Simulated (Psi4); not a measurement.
# CH2Br2 (dibromomethane) at revPBE/def2-SVPD

Aim: the vertical electron affinity of CH2Br2 (dibromomethane) at revPBE/def2-SVPD, from 2 runs. 

The calculation is run with Psi4 1.11.

3 further runs of the same task are left out: 2 that didn't finish, 1 set aside as unsound or not needed. Runs told in other sessions of the task aren't counted.

**Experimental background.**

NIST CCCBDB quotes, for the gas: dipole moment 1.43 D.

The results are compared with them further down.

### Step 1. The system as given

The species is CH2Br2 (5 atoms), meant as a singlet with charge 0. As SMILES, `BrCBr`. The coordinates come from a PBE0-D4/def2-TZVP relaxation.

Bond lengths: Br1–C2 1.922 Å, C2–Br3 1.922 Å, C2–H4 1.084 Å, C2–H5 1.084 Å. Angles: Br1–C2–Br3 113.8°, Br1–C2–H4 107.8°, Br1–C2–H5 107.8°, Br3–C2–H4 107.8°, Br3–C2–H5 107.8°, H4–C2–H5 112.1°.

### Step 2. Energy and gradient at revPBE/def2-SVPD

File ch2br2.xyz:

```xyz
5
CH2Br2
Br    -0.582370    -0.873340     1.500320
C     -0.105050     0.124070    -0.071970
Br     1.613500    -0.344140    -0.794330
H     -0.075830     1.173320     0.198040
H     -0.850250    -0.079900    -0.832070
```

File ch2br2.py:

```python
import psi4

psi4.set_memory('2200 MB')
psi4.set_num_threads(1)
psi4.set_output_file('output.dat', False)

with open('ch2br2.xyz') as f:
    atoms = ''.join(f.readlines()[2:])
mol = psi4.geometry('0 1\n' + atoms + 'symmetry c1')

psi4.set_options(dict(puream=True, e_convergence=1e-09, d_convergence=1e-08, scf_type='pk', dft_radial_points=99, dft_spherical_points=590))

energy_value, wavefunction = psi4.gradient("revpbe/def2-SVPD", return_wfn=True)
psi4.oeprop(wavefunction, "MAYER_INDICES", "WIBERG_LOWDIN_INDICES", "QUADRUPOLE", title="REVPBE")
print('gradient / Eh bohr^-1')
print(energy_value.np.round(6))
print(f'energy = {wavefunction.energy():.10f} Eh')
```

The run is started by

```sh
$ python ch2br2.py
```

output.dat:

```text
[...]
  Running in c1 symmetry.
[...]
  Nuclear repulsion =  353.005280586444883
[...]
  Multiplicity = 1
[...]
  Nalpha       = 39
  Nbeta        = 39
[...]
    Number of basis functions: 118
[...]
   @RKS iter   1: -5185.84214370916015   -2.21974e+00   1.72216e-02 DIIS/ADIIS
[...]
   @RKS iter  11: -5186.51793811519565   -6.36646e-12   4.62766e-09 DIIS
[...]
    Orbital Energies [Eh]
    ---------------------
    Doubly Occupied:
       1A   -480.983611     2A   -480.983593     3A    -61.798345
       4A    -61.798328     5A    -55.720897     6A    -55.720882
       7A    -55.716543     8A    -55.716535     9A    -55.716370
      10A    -55.716361    11A    -10.019156    12A     -8.424090
      13A     -8.424074    14A     -6.303593    15A     -6.303584
      16A     -6.289154    17A     -6.289146    18A     -6.288548
      19A     -6.288540    20A     -2.502814    21A     -2.502793
      22A     -2.499264    23A     -2.499243    24A     -2.498810
      25A     -2.498801    26A     -2.488140    27A     -2.488137
      28A     -2.488131    29A     -2.488128    30A     -0.788103
      31A     -0.717893    32A     -0.598521    33A     -0.441830
      34A     -0.403091    35A     -0.388647    36A     -0.274692
[...]
  @RKS Final Energy: -5186.51793811519565
   => Energetics <=
    Nuclear Repulsion Energy =            353.0052805864448828
    One-Electron Energy =               -7919.3704987844348580
    Two-Electron Energy =                2568.1743341059113845
    DFT Exchange-Correlation Energy =    -188.3270540231170571
    Empirical Dispersion Energy =           0.0000000000000000
    VV10 Nonlocal Energy =                  0.0000000000000000
    Total Energy =                      -5186.5179381151956477
[...]
  -Total Gradient:
     Atom            X                  Y                   Z
    ------   -----------------  -----------------  -----------------
       1        0.004202717843     0.005797840287    -0.010212788929
       2       -0.001993670720     0.002369994162    -0.001387971333
       3       -0.010949529274     0.002153413388     0.005611952269
       4        0.000182396392    -0.011957791588    -0.002580534478
       5        0.008573082335     0.001618822812     0.008579627406
[...]
 Multipole Moments:
 ------------------------------------------------------------------------------------
     Multipole            Electronic (a.u.)      Nuclear  (a.u.)        Total (a.u.)
 ------------------------------------------------------------------------------------
 L = 1.  Multiply by 2.5417464519 to convert [e a0] to [Debye]
 Dipole X            :          2.3357947           -2.6558432           -0.3200484
 Dipole Y            :         -2.7578295            3.1358289            0.3779994
 Dipole Z            :          1.5991403           -1.8184034           -0.2192631
 Magnitude           :                                                    0.5416557
 L = 2.  Multiply by 1.3450342976 to convert [e a0^2] to [Debye ang]
 Quadrupole XX       :       -348.2696205          316.1107882          -32.1588323
 Quadrupole XY       :        -59.0548907           58.1713474           -0.8835433
[...]
```

Standard output:

```text
gradient / Eh bohr^-1
[[ 0.004203  0.005798 -0.010213]
 [-0.001994  0.00237  -0.001388]
 [-0.01095   0.002153  0.005612]
 [ 0.000182 -0.011958 -0.002581]
 [ 0.008573  0.001619  0.00858 ]]
energy = -5186.5179381152 Eh
```

Wall time 18 s (1 thread of Intel Xeon 6975P-C (Granite Rapids), shared host); peak memory 0.69 GiB.

### Step 3. The doublet anion at the same level

File run.py:

```python
import numpy as np
from ase.calculators.psi4 import Psi4
from ase import Atoms

atoms = Atoms(['Br', 'C', 'Br', 'H', 'H'], positions=[
    [-0.582370, -0.873340, 1.500320],
    [-0.105050, 0.124070, -0.071970],
    [1.613500, -0.344140, -0.794330],
    [-0.075830, 1.173320, 0.198040],
    [-0.850250, -0.079900, -0.832070],
])
calc = Psi4(atoms=atoms, method='revpbe', basis='def2-SVPD', memory='2200MB', num_threads=1, charge=-1, multiplicity=2, label='ch2br2', reference='uks')
calc.psi4.set_options({'puream': True, 'e_convergence': 1e-09, 'd_convergence': 1e-08, 'scf_type': 'pk', 'dft_radial_points': 99, 'dft_spherical_points': 590, 'maxiter': 100})
atoms.calc = calc

forces = atoms.get_forces()
print(f'energy: {atoms.get_potential_energy():.6f} eV')
print('forces / eV A^-1')
print(np.round(forces, 5))
```

The run is started by

```sh
$ python run.py
```

ch2br2.dat (excerpt; [...] marks lines left out):

```text
[...]
  Running in c1 symmetry.
[...]
  Nuclear repulsion =  353.005280586444883
[...]
  Multiplicity = 2
[...]
  Nalpha       = 40
  Nbeta        = 39
[...]
    Number of basis functions: 118
[...]
   @UKS iter   1: -5185.57097766058814   -1.94857e+00   1.81675e-02 DIIS/ADIIS
[...]
   @UKS iter  14: -5186.50287588844003   -2.81943e-11   7.86109e-09 DIIS
[...]
   @S^2 Observed:                7.513089734E-01
[...]
  @UKS Final Energy: -5186.50287588844003
   => Energetics <=
    Nuclear Repulsion Energy =            353.0052805864448828
    One-Electron Energy =               -7934.3847786951700982
    Two-Electron Energy =                2583.4130482399059474
    DFT Exchange-Correlation Energy =    -188.5364260196213877
    Empirical Dispersion Energy =           0.0000000000000000
    VV10 Nonlocal Energy =                  0.0000000000000000
    Total Energy =                      -5186.5028758884400304
  UHF NO Occupations:
  HONO-2 :   38  A 1.9998528
  HONO-1 :   39  A 1.9996262
[...]
 Multipole Moments:
 ------------------------------------------------------------------------------------
     Multipole            Electronic (a.u.)      Nuclear  (a.u.)        Total (a.u.)
 ------------------------------------------------------------------------------------
 L = 1.  Multiply by 2.5417464519 to convert [e a0] to [Debye]
 Dipole X            :          2.3336250           -2.6558432           -0.3222182
 Dipole Y            :         -2.7551526            3.1358289            0.3806763
 Dipole Z            :          1.5975134           -1.8184034           -0.2208899
 Magnitude           :                                                    0.5454643
[...]
  -Total Gradient:
     Atom            X                  Y                   Z
    ------   -----------------  -----------------  -----------------
       1        0.021467846854     0.027045789774    -0.049042749234
       2        0.015685087046    -0.018512529727     0.010727133669
       3       -0.052240589378     0.009283664350     0.027979349091
       4        0.001793042008    -0.018234784822    -0.002485769618
       5        0.013309574584     0.000400181110     0.012832297045
[...]
```

The script printed:

```text
energy: -141131.931872 eV
forces / eV A^-1
[[-1.10392 -1.39075  2.52188]
 [-0.80656  0.95195 -0.55161]
 [ 2.68632 -0.47739 -1.43876]
 [-0.0922   0.93767  0.12782]
 [-0.68441 -0.02058 -0.65986]]
```

Wall time 26 s (1 thread of Intel Xeon 6975P-C (Granite Rapids), shared host); peak memory 0.73 GiB.

### Step 4. Summary of results

At revPBE/def2-SVPD:

```
                                         quantity           value
                     singlet CH2Br2: total energy  -5186.51794 Eh
                    singlet CH2Br2: dipole moment          1.38 D
                      singlet CH2Br2: HOMO energy        -6.93 eV
                      singlet CH2Br2: LUMO energy        -2.04 eV
                    singlet CH2Br2: HOMO–LUMO gap         4.90 eV
         singlet CH2Br2: largest force on an atom      0.642 eV/Å
                      doublet anion: total energy  -5186.50288 Eh
doublet anion: HOMO energy (highest over α and β)         2.52 eV
 doublet anion: LUMO energy (lowest over α and β)         3.08 eV
                              doublet anion: ⟨S²⟩           0.751
          doublet anion: largest force on an atom      3.085 eV/Å
vertical electron affinity (to the doublet anion)       -0.410 eV
```

The anion lies 0.41 eV (39.5 kJ/mol) above the neutral: the electron isn't bound at this level, and such a value depends on the basis. The largest force (singlet CH2Br2) is 0.64 eV/Å: the shape isn't a stationary point for this species at this level. At revPBE/def2-SVPD: Experiment gives 1.43 D for the dipole moment (NIST CCCBDB), so the computed value is 0.05 D (4 %) too low. The HOMO (doublet anion) lies at positive energy, 2.52 eV, from the functional's self-interaction, a short basis or an electron that isn't bound; only total energies against the neutral tell.
